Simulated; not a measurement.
# MgBr2: trial inputs

Aim: change settings of a sound input for MgBr2 at random, sound and unsound, see how each run ends, and step back from each failure until it runs.

Method: DFT PBE, scalar-relativistic, plane waves, PAW for the reference; the trials change it, as their inputs show.

7 further runs of the same task are left out: 7 set aside as unsound or not needed.

**1. Starting point**

Symmetry: P-3m1, No. 164, trigonal system. The conventional cell has a = 3.857 Å, b = 3.857 Å, c = 6.402 Å, α = 90.00°, β = 90.00°, γ = 120.00°. Mg (site symmetry -3m) has 6 Br at 2.68 Å as nearest neighbours. Around Br (site symmetry 3m) lie 3 Mg at 2.68 Å.

Structure file:

```
Mg Br
1.0
     3.85747    0.00000    0.00000
    -1.92873    3.34067    0.00000
     0.00000    0.00000    6.40192
Mg Br
1 2
Direct
  0.00000 0.00000 0.00000
  0.33333 0.66667 0.23348
  0.66667 0.33333 0.76652
```

The structure comes from the Materials Project (structure only); it is used as listed.

**2. The reference input**

File input.yaml:

```yaml
crystal:
  lattice:
    - [3.8574693346, 0.0, 0.0]
    - [-1.9287346673, 3.340666438, 0.0]
    - [0.0, 0.0, 6.40192218]
  atoms:
    - { symbol: Mg, position: [0.0, 0.0, 0.0] }
    - { symbol: Br, position: [0.33333333, 0.66666667, 0.23347631] }
    - { symbol: Br, position: [0.66666667, 0.33333333, 0.76652369] }
basis:
  ecutwfc: 420
kpoints:
  mp_grid: { grid: [6, 6, 2] }
hamiltonian:
  xc: pbe
scf:
  occupations: { method: gaussian, width: 0.1 }
output:
  forces: true
  stress: true
  eigenvalues: true
```

Its results, from an earlier run: -2498.2222 eV/atom at zero smearing, pressure 1.04 GPa, largest force 0.056 eV/Å, gap on the mesh 4.35 eV, in 6 SCF cycles and 3.7 s.

The inputs are trials, many of them unsound on purpose. Their numbers show the effect of the settings and aren't properties of the material. Energies are extrapolated to zero smearing. Many trials also carry a cap on SCF cycles, which stays when other changes are undone.

**3. Trial 1**

File input.yaml:

```yaml
crystal:
  lattice:
    - [3.8574693346, 0.0, 0.0]
    - [-1.9287346673, 3.340666438, 0.0]
    - [0.0, 0.0, 6.40192218]
  atoms:
    - { symbol: Mg, position: [0.0, 0.0, 0.0] }
    - { symbol: Br, position: [0.3333333333, 0.6666666667, 0.23347631] }
    - { symbol: Br, position: [0.6666666667, 0.3333333333, 0.76652369] }
basis:
  ecutwfc: 420
  xc_grid: 1
kpoints:
  mp_grid: { grid: [6, 6, 2] }
hamiltonian:
  xc: pbesol
scf:
  occupations: { method: gaussian, width: 0.1 }
output:
  forces: true
  stress: true
  eigenvalues: true
```

The run is started by

```bash
$ dft run input.yaml --threads 1 --pin off --max-ram 1331MiB --backend cpu --events-out ev --progress --plain --runs-dir out
```

The log of the run (excerpt; [...] marks lines left out):

```text
Warning: RAYON_NUM_THREADS=1 ignored (pool sized by the plan → 1); use --threads N
[...]
Pseudopotentials: kind: paw
Pseudopotential: Mg, paw, valence charge 10, recommended cutoff 420 eV (normal), Mg.paw
Pseudopotential: Br, paw, valence charge 7, recommended cutoff 420 eV (normal), Br.paw
Functional definition: PBEsol
[...]
Crystal: 3 atoms, lattice volume = 82.498 Å³
Basis set: ecut = 420 eV, 1629 PW (Γ)
Bands: 16, of which v1, the nominal top of the filled ones, is band 12 counted from 1 (11 counted from 0)
Symmetry: 12 space group operations
Space group: P-3m1 (ITA 164), of the structure as read, at distance tolerance 4.4e-5 Å
k-points: 14 of 72
[...]
SCF iter   1: F=—  HF=-7389.514933 eV  |F-HF|=—  |Δ(HF+E_count)|=         —  Δρ=1.90e-3  dr2=3.26e-3  ethr=1.77e-3  ⟨swp⟩=7.4  Hψ=1292  notcnv=0
[...]
SCF iter   6: F=-7389.513843 eV  HF=-7389.513843 eV  |F-HF|=5.06e-8  |Δ(HF+E_count)|=   7.12e-7  Δρ=7.66e-6  dr2=5.74e-8  ethr=4.17e-10  ⟨swp⟩=4.6  Hψ=1122  notcnv=0
[...]
SCF converged after 6 iterations
Free energy (F): -7389.513843 eV
[...]
E sigma→0 (E₀):  -7389.513843 eV
Fermi energy:    4.376317 eV
[...]
--- Forces (eV/Å), atoms counted from 1 ---
  atom   1  Mg    -0.00000000     0.00000000     0.00000000
  atom   2  Br     0.00000000     0.00000000    -0.04795444
  atom   3  Br     0.00000000    -0.00000000     0.04795444
[...]
--- Stress (GPa, compression-positive) ---
       -0.731288       0.000000       0.000000
        0.000000      -0.731288       0.000000
        0.000000       0.000000      -0.084069
  P = ⅓ Tr σ = -0.5155 GPa (-5.155 kbar)
--- Band table (eV; the first three rows and the last of 14) ---
  k-point 0: bands = ["-71.6543", "-38.5982", "-38.5936", "-38.5936", "-11.5139", "-10.8751", "-1.0235", "1.7335", "1.7335", "2.1311", "2.1311", "2.2724", "6.4802", "8.0589", "11.0128", "11.0128"]
[...]
```

Wall time 2.5 s (1 thread of an x86-64 CPU, shared host); peak memory 0.31 GiB.

The run converges in 6 SCF iterations on 14 irreducible k-points: pressure -0.52 GPa, largest force 0.048 eV/Å, gap between the k-points 4.21 eV.

**4. Trial 2**

File input.yaml:

```yaml
crystal:
  lattice:
    - [3.9331251956, 0.0, 0.0]
    - [-1.9665625978, 3.4061863357, 0.0]
    - [0.0, 0.0, 6.5274819429]
  atoms:
    - { symbol: Mg, position: [0.0, 0.0, 0.0] }
    - { symbol: Br, position: [0.3333333333, 0.6666666667, 0.23347631] }
    - { symbol: Br, position: [0.6666666667, 0.3333333333, 0.76652369] }
basis:
  ecutwfc: 420
kpoints:
  mp_grid: { grid: [6, 6, 2] }
hamiltonian:
  xc: pbe
scf:
  occupations: { method: gaussian, width: 0.1 }
  max_iter: 60
output:
  forces: true
  stress: true
  eigenvalues: true
  populations: true
relax:
  adjacent_minimum: "off"
  constraints: [{ sites: [0, 1, 2] }]
```

The run is started by

```bash
$ dft run input.yaml --threads 1 --pin off --max-ram 1331MiB --backend cpu --events-out ev --progress --plain --runs-dir out
```

The log of the run:

```text
Error: invalid value for `relax.constraints`: every degree of freedom is frozen — there is nothing to relax (a `cell:` block would make this a fixed-fractional-coordinate cell relaxation)
```

Run time: 0.15 s. Hardware: 1 thread, shared host; peak memory 0.1 GiB.

The program refuses the input.

**5. Trial 2, with the task set back**

Changes to input.yaml since step 4:

```diff
@@ -23,4 +23 @@
   populations: true
-relax:
-  adjacent_minimum: "off"
-  constraints: [{ sites: [0, 1, 2] }]
```

The run is started by

```bash
$ dft run input.yaml --threads 1 --pin off --max-ram 1331MiB --backend cpu --events-out ev --progress --plain --runs-dir out
```

The log of the run:

```text
Warning: RAYON_NUM_THREADS=1 ignored (pool sized by the plan → 1); use --threads N
Engine: dft, x86_64-unknown-linux-gnu
Pseudopotentials: kind: paw
Pseudopotential: Mg, paw, valence charge 10, recommended cutoff 420 eV (normal), Mg.paw
Pseudopotential: Br, paw, valence charge 7, recommended cutoff 420 eV (normal), Br.paw
Functional definition: PBE
  parameter kappa = 0.804
  parameter beta = 0.06672455060314922
  exchange = pbe_x(kappa = kappa, mu = beta*pi^2/3)
  correlation = pbe_c(beta = beta)
Crystal: 3 atoms, lattice volume = 87.448 Å³
Basis set: ecut = 420 eV, 1761 PW (Γ), exchange–correlation on 54×54×90 points (8 copies of the dense FFT grid, shifted against one another)
Bands: 16, of which v1, the nominal top of the filled ones, is band 12 counted from 1 (11 counted from 0)
Symmetry: 12 space group operations
Space group: P-3m1 (ITA 164), of the structure as read, at distance tolerance 4.4e-5 Å
k-points: 14 of 72
Non-local potential: Mg, projectors of the file, l = 0: 3, l = 1: 2, l = 2: 1
Non-local potential: Br, projectors of the file, l = 0: 2, l = 1: 2, l = 2: 2
PAW form: soft (Blöchl's): semilocal exchange-correlation on the pseudo side does not see the compensation charge
PAW one-centre angular grid: Mg, 110 points (default); XC on 64 Gauss nodes
PAW one-centre angular grid: Br, 110 points (default); XC on 64 Gauss nodes
Initial density: superposition of atomic densities (neutral atoms: chi_scale 0, normalization atom), corrected by the library's trained network
Initial wavefunctions: pseudopotential atomic-orbital guess
Functional: x = pbe(κ = 0.804, μ = 0.2195149727645171), c = pbe(β = 0.06672455060314922)
SCF iter   1: F=—  HF=-7494.665472 eV  |F-HF|=—  |Δ(HF+E_count)|=         —  Δρ=5.03e-4  dr2=2.80e-4  ethr=1.77e-3  ⟨swp⟩=7.6  Hψ=1322  notcnv=0
preconditioner: auto → Resta (q_TF=auto, 2.199 Å⁻¹)  ε∞=2.9  [insulator: Δε(μ)=4.109 eV  Ē_g=11.595 eV  σ=0.100 eV  W_gap=1.00  n_scr=22 (ndim 8)  ℏωp=15.9 eV  f_vac=0.077  D(μ)=0.00/eV (n_scr^D=0)  ε∞_Penn≈2.9]
SCF iter   2: F=—  HF=-7494.665692 eV  |F-HF|=—  |Δ(HF+E_count)|=   2.20e-4  Δρ=2.98e-4  dr2=6.58e-5  ethr=1.17e-6  ⟨swp⟩=3.9  Hψ=628  notcnv=0
SCF iter   3: F=—  HF=-7494.665763 eV  |F-HF|=—  |Δ(HF+E_count)|=   7.12e-5  Δρ=8.07e-5  dr2=3.64e-6  ethr=2.74e-7  ⟨swp⟩=2.0  Hψ=334  notcnv=0
SCF iter   4: F=—  HF=-7494.665768 eV  |F-HF|=—  |Δ(HF+E_count)|=   4.95e-6  Δρ=3.24e-5  dr2=5.49e-7  ethr=1.52e-8  ⟨swp⟩=2.1  Hψ=300  notcnv=0
iter 5 did not close the SCF: its close was put off for the readings that it lacked (scf_convergence_deferred on its scf_iter line)
SCF iter   5: F=-7494.665769 eV  HF=-7494.665769 eV  |F-HF|=2.98e-9  |Δ(HF+E_count)|=   1.12e-6  Δρ=4.11e-6  dr2=1.91e-8  ethr=2.29e-9  ⟨swp⟩=2.0  Hψ=336  notcnv=0
SCF iter   6: F=-7494.665769 eV  HF=-7494.665769 eV  |F-HF|=9.27e-10  |Δ(HF+E_count)|=   7.80e-9  Δρ=9.78e-7  dr2=1.44e-9  ethr=7.97e-11  ⟨swp⟩=2.6  Hψ=862  notcnv=0
SCF 1 converged in 6 iterations: F = -7494.665769 eV  dr2 = 1.44e-9
SCF converged after 6 iterations
Free energy (F): -7494.665769 eV
Harris-Foulkes:  -7494.665769 eV  (|F-HF|=9.27e-10)
Internal energy: -7494.665769 eV  (E = F + TS)
E sigma→0 (E₀):  -7494.665769 eV
Fermi energy:    3.863849 eV
--- Per-component energies (eV) ---
  E_band       = -421.989926
  E_kinetic    = 342.450127
  E_local      = -2477.431962  (includes V_loc(G=0)·N_el)
  E_nonlocal   = 235.841696
  E_hartree    = 887.237423
  E_xc         = -558.044775
  E_vxc        = -244.593033  (∫ρ·V_xc dr)
  E_paw        = -4786.420793  (= ΣΔE_a)
  E_vpaw       = -52.730821  (= ΣTr[D̂ρ^β])
  E_aug_tail   = -0.000005  (compensation charges beyond the density's cutoff)
  E_ewald      = -1138.297481
  E_smearing   = -0.000000  (= −TS)
  E_closure    = -0.000000  (closes the sum)
  Σ components = -7494.665769   (vs F -7494.665769, Δ=0.00e0)
--- Forces (eV/Å), atoms counted from 1 ---
  atom   1  Mg    -0.00000000     0.00000000     0.00000000
  atom   2  Br     0.00000000    -0.00000000    -0.23750429
  atom   3  Br     0.00000000     0.00000000     0.23750429
  max |Σ_I F_I| component: 2.78e-17 eV/Å
--- Stress (GPa, compression-positive) ---
       -1.168206      -0.000000       0.000000
        0.000000      -1.168206      -0.000000
        0.000000      -0.000000      -0.645750
  P = ⅓ Tr σ = -0.9941 GPa (-9.941 kbar)
--- Band table (eV; the first three rows and the last of 14) ---
  k-point 0: bands = ["-72.6818", "-39.4381", "-39.4328", "-39.4328", "-11.7386", "-11.1972", "-1.2118", "1.3185", "1.3185", "1.6669", "1.6669", "1.8074", "5.9203", "7.6905", "10.4885", "10.4885"]
  k-point 1: bands = ["-72.6818", "-39.4381", "-39.4328", "-39.4328", "-11.6541", "-11.2993", "-0.6622", "0.8108", "1.3742", "1.3742", "1.6088", "1.6088", "6.9485", "7.6141", "10.3584", "10.3584"]
  k-point 2: bands = ["-72.6818", "-39.4380", "-39.4333", "-39.4330", "-11.6312", "-11.1512", "-1.0565", "0.5451", "0.9841", "1.0937", "1.6130", "1.7458", "6.8637", "8.4988", "9.5169", "10.8473"]
  k-point 13: bands = ["-72.6818", "-39.4377", "-39.4342", "-39.4342", "-11.1000", "-11.1000", "-0.9206", "-0.5793", "-0.5793", "0.0294", "1.3469", "1.3469", "8.0905", "9.2916", "9.2916", "11.1450"]
--- Löwdin populations: 3 sites ---
  site symbol       q [e]
     0     Mg      8.5931
     1     Br      7.6129
     2     Br      7.6129
  spilling = 0.007549 (of n_electrons = 24.000000)
```

Run time: 3.1 s. Hardware: 1 thread of an x86-64 CPU, shared host; peak memory 0.32 GiB.

The run converges in 6 SCF iterations on 14 irreducible k-points: energy 0.30 meV per atom above the reference, pressure -0.99 GPa, largest force 0.238 eV/Å, gap between the k-points 4.11 eV.

**6. Trial 3**

File input.yaml:

```yaml
crystal:
  lattice:
    - [3.8574693346, 0.0, 0.0]
    - [-1.9287346673, 3.340666438, 0.0]
    - [0.0, 0.0, 6.40192218]
  atoms:
    - { symbol: Mg, position: [0.0, 0.0, 0.0] }
    - { symbol: Br, position: [0.3333333333, 0.6666666667, 0.23347631] }
    - { symbol: Br, position: [0.6666666667, 0.3333333333, 0.76652369] }
basis:
  ecutwfc: 420
kpoints:
  mp_grid: { grid: [6, 6, 2] }
hamiltonian:
  xc: pbe
scf:
  occupations: { method: fermi_dirac, width: "300 K" }
  eigensolver: { kind: cg }
  max_iter: 69
output:
  forces: true
  stress: true
  eigenvalues: true
```

The run is started by

```bash
$ dft run input.yaml --threads 1 --pin off --max-ram 1331MiB --backend cpu --events-out ev --progress --plain --runs-dir out
```

The log of the run:

```text
Error: YAML parse error: error: line 18 column 24: unknown variant `cg`, expected one of auto, dense, davidson, support_functions
  --> <input>:18:24
   |
16 | scf:
17 |   occupations: { method: fermi_dirac, width: "300 K" }
18 |   eigensolver: { kind: cg }
   |                        ^ unknown variant `cg`, expected one of auto, dense, davidson, support_functions
19 |   max_iter: 69
20 | output:
   |
```

It took 0.03 s on 1 thread, shared host; peak memory 0.05 GiB.

The program refuses the input.

**7. Trial 3, with the solver set back**

Changes to input.yaml since step 6:

```diff
@@ -17,3 +17,2 @@
   occupations: { method: fermi_dirac, width: "300 K" }
-  eigensolver: { kind: cg }
   max_iter: 69
```

The run is started by

```bash
$ dft run input.yaml --threads 1 --pin off --max-ram 1331MiB --backend cpu --events-out ev --progress --plain --runs-dir out
```

The log of the run (excerpt; [...] marks lines left out):

```text
[...]
SCF converged after 6 iterations
Free energy (F): -7494.666670 eV
[...]
E sigma→0 (E₀):  -7494.666670 eV
Fermi energy:    4.533831 eV
[...]
--- Forces (eV/Å), atoms counted from 1 ---
  atom   1  Mg    -0.00000000     0.00000000     0.00000000
  atom   2  Br    -0.00000000     0.00000000     0.05619595
  atom   3  Br    -0.00000000    -0.00000000    -0.05619595
[...]
--- Stress (GPa, compression-positive) ---
        0.914146       0.000000       0.000000
        0.000000       0.914146       0.000000
        0.000000       0.000000       1.293560
  P = ⅓ Tr σ = 1.0406 GPa (10.406 kbar)
--- Band table (eV; the first three rows and the last of 14) ---
  k-point 0: bands = ["-71.9870", "-38.7431", "-38.7387", "-38.7387", "-11.4097", "-10.7754", "-0.9012", "1.8168", "1.8168", "2.2104", "2.2104", "2.3535", "6.7042", "8.2970", "11.1751", "11.1751"]
[...]
```

Wall time 2.5 s (1 thread of an x86-64 CPU, shared host); peak memory 0.31 GiB.

The run converges in 6 SCF iterations on 14 irreducible k-points: the reference's energy to 0.01 meV per atom, pressure 1.04 GPa, largest force 0.056 eV/Å, gap between the k-points 4.35 eV.

**8. Trial 4**

File input.yaml:

```yaml
crystal:
  lattice:
    - [3.8574693346, 0.0, 0.0]
    - [-1.9287346673, 3.340666438, 0.0]
    - [0.0, 0.0, 6.40192218]
  atoms:
    - { symbol: Mg, position: [0.0, 0.0, 0.0] }
    - { symbol: Br, position: [0.3333333333, 0.6666666667, 0.23347631] }
    - { symbol: Br, position: [0.6666666667, 0.3333333333, 0.76652369] }
basis: {}
kpoints:
  mp_grid: { grid: [6, 6, 2] }
hamiltonian:
  xc: pbe
  pseudopotentials: { kind: nc }
scf:
  occupations: { method: tetrahedron }
  convergence: { dr2_threshold: "1e-13 eV" }
output:
  forces: true
  stress: true
  eigenvalues: true
accuracy: high
```

The run is started by

```bash
$ dft run input.yaml --threads 1 --pin off --max-ram 1331MiB --backend cpu --events-out ev --progress --plain --runs-dir out
```

The log of the run (excerpt; [...] marks lines left out):

```text
Warning: output.forces, output.stress, relax.cell or npt_langevin: where a Kohn–Sham band that disperses or a degenerate level is filled in part under the method tetrahedron, the forces or the stress that this run publishes need not agree with its energy (scf.occupations.method in the [...]
Warning: RAYON_NUM_THREADS=1 ignored (pool sized by the plan → 1); use --threads N
band count auto-derived: 17 (N_el = 24.0; filled up to band 12; 16 by the electrons, moments and atoms)
[...]
Pseudopotentials: kind: nc
Pseudopotential: Mg, nc, valence charge 10, recommended cutoff 1142.878222 eV (normal), Mg.nc.paw
Pseudopotential: Br, nc, valence charge 7, recommended cutoff 625.861884 eV (normal), Br.nc.paw
Functional definition: PBE
[...]
Crystal: 3 atoms, lattice volume = 82.498 Å³
Basis set: ecut = 1142.878222 eV, 7247 PW (Γ), exchange–correlation on 100×100×162 points (8 copies of the dense FFT grid, shifted against one another)
Bands: 17, of which v1, the nominal top of the filled ones, is band 12 counted from 1 (11 counted from 0)
[...]
SCF iter  12: F=-2686.578555 eV  HF=-2686.578555 eV  |F-HF|=4.55e-13  |Δ(HF+E_count)|=  4.55e-13  Δρ=3.04e-9  dr2=4.52e-15  ethr=1.00e-12  ⟨swp⟩=11.0  Hψ=1238  notcnv=0
[...]
SCF converged after 12 iterations
Stability not checked: this state was not tested for a lower state beside it, because cold or Methfessel-Paxton smearing, or corrected tetrahedra, fill the levels in a way that the test cannot read (fill_not_monotonic; see scf.lower_state_search)
Free energy (F): -2686.578555 eV
[...]
E sigma→0 (E₀):  -2686.578555 eV
Fermi energy:    2.347945 eV
[...]
--- Forces (eV/Å), atoms counted from 1 ---
  atom   1  Mg    -0.00000000    -0.00000000     0.00000000
  atom   2  Br     0.00000000     0.00000000     0.05700634
  atom   3  Br    -0.00000000    -0.00000000    -0.05700634
[...]
--- Stress (GPa, compression-positive) ---
        0.911718       0.000000       0.000000
        0.000000       0.911718       0.000000
        0.000000       0.000000       1.298521
  P = ⅓ Tr σ = 1.0407 GPa (10.407 kbar)
--- Band table (eV; the first three rows and the last of 14) ---
  k-point 0: bands = ["-72.0383", "-38.7920", "-38.7869", "-38.7869", "-11.4154", "-10.7825", "-0.9076", "1.8118", "1.8118", "2.2046", "2.2046", "2.3479", "6.6934", "8.2900", "11.1690", "11.1690", "11.9689"]
[...]
```

Run time: 11 s. Hardware: 1 thread of an x86-64 CPU, shared host; peak memory 0.45 GiB.

The run converges in 12 SCF iterations on 14 irreducible k-points: pressure 1.04 GPa, largest force 0.057 eV/Å, gap between the k-points 4.35 eV. It warns that forces and stress under tetrahedra may miss the energy's slope.

**9. Trial 5**

File input.yaml:

```yaml
crystal:
  lattice:
    - [4.1773774938, 0.0, 0.0]
    - [-2.0886887469, 3.6177150308, 0.0]
    - [0.0, 0.0, 6.9328472406]
  atoms:
    - { symbol: Mg, position: [0.0, 0.0, 0.0] }
    - { symbol: Br, position: [0.3333333333, 0.6666666667, 0.23347631], spin: 0.1 }
    - { symbol: Br, position: [0.6666666667, 0.3333333333, 0.76652369] }
total_charge: -0.1
basis:
  ecutwfc: high
kpoints:
  mp_grid: { grid: [6, 6, 2] }
hamiltonian:
  xc: lda
  dispersion: none
scf:
  occupations: { method: gaussian, width: 0.1 }
  lower_state_search: "off"
  mixing: { preconditioner: ldos }
  initial_density: { chi_scale: 0, normalization: atom }
  max_iter: 300
output:
  forces: true
  stress: true
  eigenvalues: true
  populations: true
magnetization:
  spin_polarized: true
```

The run is started by

```bash
$ dft run input.yaml --threads 1 --pin off --max-ram 1331MiB --backend cpu --events-out ev --progress --plain --runs-dir out
```

The log of the run:

```text
Error: YAML parse error: error: line 12 column 12: expected `<number> [<unit>]`, got `high`
  --> <input>:12:12
   |
10 | total_charge: -0.1
11 | basis:
12 |   ecutwfc: high
   |            ^ expected `<number> [<unit>]`, got `high`
13 | kpoints:
14 |   mp_grid: { grid: [6, 6, 2] }
   |
```

It took 0.03 s on 1 thread, shared host; peak memory 0.05 GiB.

The program refuses the input.

The trial was not followed further.

**10. Trial 6**

File input.yaml:

```yaml
crystal:
  lattice:
    - [3.8574693346, 0.0, 0.0]
    - [-1.9287346673, 3.340666438, 0.0]
    - [0.0, 0.0, 6.40192218]
  atoms:
    - { symbol: Mg, position: [0.0, 0.0, 0.0] }
    - { symbol: Br, position: [0.3333333333, 0.6666666667, 0.23347631] }
    - { symbol: Br, position: [0.6666666667, 0.3333333333, 0.76652369] }
basis: {}
kpoints:
  mp_grid: { grid: [6, 6, 2] }
hamiltonian:
  xc: pbe
  pseudopotentials: { kind: nc }
scf:
  occupations: { method: gaussian, width: 0.1 }
  lower_state_search: standard
  n_extra_bands: 2
output:
  forces: false
  stress: true
  eigenvalues: true
```

The run is started by

```bash
$ dft run input.yaml --threads 1 --pin off --max-ram 1331MiB --backend cpu --events-out ev --progress --plain --runs-dir out
```

The log of the run (excerpt; [...] marks lines left out):

```text
[...]
SCF converged after 8 iterations
Free energy (F): -2686.578833 eV
[...]
E sigma→0 (E₀):  -2686.578833 eV
Fermi energy:    4.520695 eV
[...]
--- Stress (GPa, compression-positive) ---
        0.912413       0.000000       0.000000
        0.000000       0.912413       0.000000
        0.000000       0.000000       1.299860
  P = ⅓ Tr σ = 1.0416 GPa (10.416 kbar)
--- Band table (eV; the first three rows and the last of 14) ---
  k-point 0: bands = ["-72.0380", "-38.7922", "-38.7870", "-38.7870", "-11.4154", "-10.7824", "-0.9076", "1.8118", "1.8118", "2.2046", "2.2046", "2.3480", "6.6934", "8.2900"]
[...]
```

Wall time 6.7 s (1 thread of an x86-64 CPU, shared host); peak memory 0.38 GiB.

The run converges in 8 SCF iterations on 14 irreducible k-points: pressure 1.04 GPa, gap between the k-points 4.35 eV.

(Part 1 of 2 ends here.)
